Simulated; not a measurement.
Program: an electronic-structure code.

The input (input.yaml):

```yaml
accuracy: low
crystal:
  lattice:
    - [-4.987488, -2.879528, 8.505241]
    - [4.987488, -2.879528, 8.505241]
    - [0.0, 5.759055, 8.505241]
  atoms:
    - { symbol: Na, position: [0.84969448, 0.76633881, 0.81418301] }
    - { symbol: Na, position: [0.5930626, 0.61456471, 0.59915735] }
    - { symbol: Na, position: [0.16120491, 0.30591908, 0.2119917] }
    - { symbol: Na, position: [0.3906152, 0.4155881, 0.417557] }
    - { symbol: Cd, position: [0.0280026, 0.00041031, 0.01203417] }
    - { symbol: P, position: [0.10111651, 0.10989706, 0.11124628] }
    - { symbol: P, position: [0.91226141, 0.9073806, 0.92244974] }
    - { symbol: Na, position: [0.27061845, 0.297836, 0.82227133] }
    - { symbol: Na, position: [0.08203342, 0.09591579, 0.60295769] }
    - { symbol: Na, position: [0.7420726, 0.71617742, 0.19711131] }
    - { symbol: Na, position: [0.89339259, 0.92252772, 0.45577342] }
    - { symbol: Cd, position: [0.51876166, 0.53066381, -0.04409915] }
    - { symbol: P, position: [0.58867428, 0.60082571, 0.10315744] }
    - { symbol: P, position: [0.41049053, 0.42476214, 0.8880609] }
    - { symbol: Na, position: [0.29473547, 0.82591451, 0.29523941] }
    - { symbol: Na, position: [0.6981118, 0.22657051, 0.72517679] }
    - { symbol: Na, position: [0.87114809, 0.3994728, 0.94766723] }
    - { symbol: Cd, position: [0.516688, 0.00164396, 0.51903319] }
    - { symbol: P, position: [0.57282123, 0.12518285, 0.61967143] }
    - { symbol: P, position: [0.40124997, 0.91119454, 0.42919565] }
    - { symbol: Na, position: [0.73578961, 0.35568849, 0.34004678] }
    - { symbol: Na, position: [0.53914411, 0.10733768, 0.13427839] }
    - { symbol: Na, position: [0.18988139, 0.72782183, 0.72547895] }
    - { symbol: Na, position: [0.47242314, 0.92116189, 0.90661988] }
    - { symbol: Cd, position: [-0.01155465, 0.51460955, 0.50311608] }
    - { symbol: P, position: [0.07404689, 0.59499817, 0.61924312] }
    - { symbol: P, position: [0.89386658, 0.42221162, 0.41204042] }
total_charge: -1
basis:
  ecutwfc: 420.0
kpoints:
  mp_grid: { grid: [1, 1, 1] }
hamiltonian:
  xc: pbe
scf:
  occupations: { method: fermi_dirac, width: 0.05 }
  lower_state_search: "off"
  max_iter: 5
md:
  timestep: 3.0
  n_steps: 25
  ensemble: nvt_langevin
  temperature: 800.0
  initial_velocities: maxwell_boltzmann
  seed: 972544
  friction: 0.02
```

Launched with:

```bash
$ dft run input.yaml --threads 2 --pin off --max-ram 5120MiB --backend cpu --events-out ev --progress --plain --runs-dir out
```

Q: Does this input run?

A: No converged result was reached.

```
[...]
Error: did not converge after 5 iterations: dr2 = 3.14e-4 (threshold 2.70e-8), under the density mixer `msr1`, which `scf.mixing.algorithm: auto` chose by the deck's other keys (type `scf.mixing.algorithm: msr1` to keep it); raise `scf.max_iter`, which need not help a stalled SCF, or adjust the mixing (`scf.mixing`) or, under a smearing, its width (`scf.occupations.width`, in either direction: another width is another result); this run sums exchange and correlation on more points than the dense …
```

Cost: the PBE dynamics run behind this (27 atoms in its input) lasted 3.8 s of wall time on 2 threads of AMD EPYC 7B13 (Zen 3), with a peak memory of 0.8 GiB. The host was shared, so the time is rough. The program was a development build.
